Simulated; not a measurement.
## Molecular dynamics of Na3Zn4S6, charge -1

The input (input.yaml):

```yaml
crystal:
  lattice:
    - [7.018963, 0.0, 0.0]
    - [0.0, 7.069572, 0.0]
    - [-3.313865, 0.0, 6.213627]
  atoms:
    - { symbol: Na, position: [0.144908, 0.336995, 0.901293] }
    - { symbol: Na, position: [0.144908, 0.163005, 0.401293] }
    - { symbol: Na, position: [0.855092, 0.663005, 0.098707] }
    - { symbol: Zn, position: [0.658783, 0.117737, 0.931045] }
    - { symbol: Zn, position: [0.341217, 0.617737, 0.568955] }
    - { symbol: Zn, position: [0.341217, 0.882263, 0.068955] }
    - { symbol: Zn, position: [0.658783, 0.382263, 0.431045] }
    - { symbol: S, position: [0.635333, 0.406113, 0.758707] }
    - { symbol: S, position: [0.364667, 0.906113, 0.741293] }
    - { symbol: S, position: [0.364667, 0.593887, 0.241293] }
    - { symbol: S, position: [0.635333, 0.093887, 0.258707] }
    - { symbol: S, position: [0.0, 0.0, 0.0] }
    - { symbol: S, position: [0.0, 0.5, 0.5] }
total_charge: -1
basis:
  ecutwfc: 420.0
kpoints:
  mp_grid: { grid: [2, 1, 2] }
hamiltonian:
  xc: pbesol
scf:
  occupations: { method: fermi_dirac, width: 0.05 }
  lower_state_search: "off"
md:
  timestep: 2
  n_steps: 400
  ensemble: nvt_nose_hoover
  temperature: 1200.0
  initial_velocities: maxwell_boltzmann
  seed: 406976
  nose_hoover: { tau: 50.0, chain_length: 1 }
```

Run as:

```bash
$ dft run input.yaml --threads 1 --pin off --max-ram 3072MiB --backend cpu --events-out ev --progress --plain --runs-dir out
```

It starts from an unrelaxed structure (largest force component 0.27 eV/Å).

Output, in part (step lines):

```
md step     0: t =     0.00 fs  T =  1200.0 K  F+E_penalty+E_count = -22866.78976875 eV  E_kin = 1.861344 eV  conserved = -22864.92842477 eV  (12 SCF iters)
md step     1: t =     2.00 fs  T =  1195.4 K  F+E_penalty+E_count = -22866.78257353 eV  E_kin = 1.854202 eV  conserved = -22864.92837487 eV  (8 SCF iters)
md step     2: t =     4.00 fs  T =  1182.6 K  F+E_penalty+E_count = -22866.76259639 eV  E_kin = 1.834323 eV  conserved = -22864.92830678 eV  (8 SCF iters)
md step     3: t =     6.00 fs  T =  1162.2 K  F+E_penalty+E_count = -22866.73082663 eV  E_kin = 1.802758 eV  conserved = -22864.92822089 eV  (8 SCF iters)
md step     4: t =     8.00 fs  T =  1135.2 K  F+E_penalty+E_count = -22866.68855486 eV  E_kin = 1.760889 eV  conserved = -22864.92811738 eV  (8 SCF iters)
md step     5: t =    10.00 fs  T =  1102.7 K  F+E_penalty+E_count = -22866.63736440 eV  E_kin = 1.710413 eV  conserved = -22864.92799697 eV  (3 SCF iters)
md step     6: t =    12.00 fs  T =  1065.9 K  F+E_penalty+E_count = -22866.57911233 eV  E_kin = 1.653310 eV  conserved = -22864.92786194 eV  (3 SCF iters)
md step     7: t =    14.00 fs  T =  1026.2 K  F+E_penalty+E_count = -22866.51589054 eV  E_kin = 1.591792 eV  conserved = -22864.92771679 eV  (3 SCF iters)
[... lines left out ...]
md step   399: t =   798.00 fs  T =  1041.4 K  F+E_penalty+E_count = -22864.38744608 eV  E_kin = 1.615337 eV  conserved = -22864.92864516 eV  (4 SCF iters)
md step   400: t =   800.00 fs  T =  1001.4 K  F+E_penalty+E_count = -22864.31973457 eV  E_kin = 1.553247 eV  conserved = -22864.92833443 eV  (9 SCF iters)
```

The steps, from the saved trajectory:

```tsv
time (fs)	T (K)	potential energy less start (eV)	conserved less start (meV/atom)
0.0	1200	0.000	0.00
26.0	812	0.634	0.11
52.0	781	0.887	0.05
78.0	689	1.446	0.11
104.0	822	1.927	0.09
130.0	945	2.720	0.24
156.0	1954	3.054	0.41
182.0	2803	3.419	0.42
208.0	1832	4.341	0.44
234.0	1597	3.203	0.24
260.0	1023	2.701	0.11
286.0	799	2.174	0.07
312.0	783	1.569	-0.02
338.0	887	1.056	-0.07
364.0	792	1.019	-0.01
390.0	924	0.852	-0.05
416.0	980	0.994	-0.06
442.0	950	1.430	0.01
468.0	990	1.951	0.06
494.0	1401	2.066	0.04
520.0	1918	2.182	0.07
546.0	1792	2.556	0.13
572.0	1494	2.451	0.11
598.0	1101	2.354	0.04
624.0	1031	1.965	0.00
650.0	880	1.838	-0.03
676.0	706	2.010	0.03
702.0	1091	1.576	0.00
728.0	1182	1.743	0.08
754.0	1512	1.542	-0.02
780.0	1206	2.111	0.03
```

The run went to its last step. The conserved energy stayed within 0.5 meV per atom of its start (net change 0.007 meV per atom), so the integration is sound. A run of 0.8 ps of so small a system gives no equilibrium averages. Limits of this set-up: coarse k mesh, charged cell in a uniform background, uncorrected.

Mean squared displacements from the first frame to the last, about the centre of mass: Na 2.43 Å², Zn 0.64 Å², S 0.67 Å².

Last frame:

```xyz
13
Lattice="7.0190 0.0000 0.0000 0.0000 7.0696 0.0000 -3.3139 0.0000 6.2136" Properties=species:S:1:pos:R:3
Na -2.303 2.310 5.332
Na 1.377 0.504 4.266
Na 5.019 5.081 0.302
Zn 2.077 1.901 6.509
Zn -0.018 4.021 3.344
Zn 1.931 6.100 0.238
Zn 3.352 2.536 2.711
S 1.961 3.143 4.572
S -0.147 5.719 4.478
S 1.971 4.581 2.008
S 3.221 1.059 0.875
S -0.161 0.185 -0.645
S -1.456 2.367 2.626
```

Time of the run: 10 min on 1 thread of Intel(R) Xeon(R) 6975P-C (Granite Rapids) (shared host), peak memory 0.7 GiB.
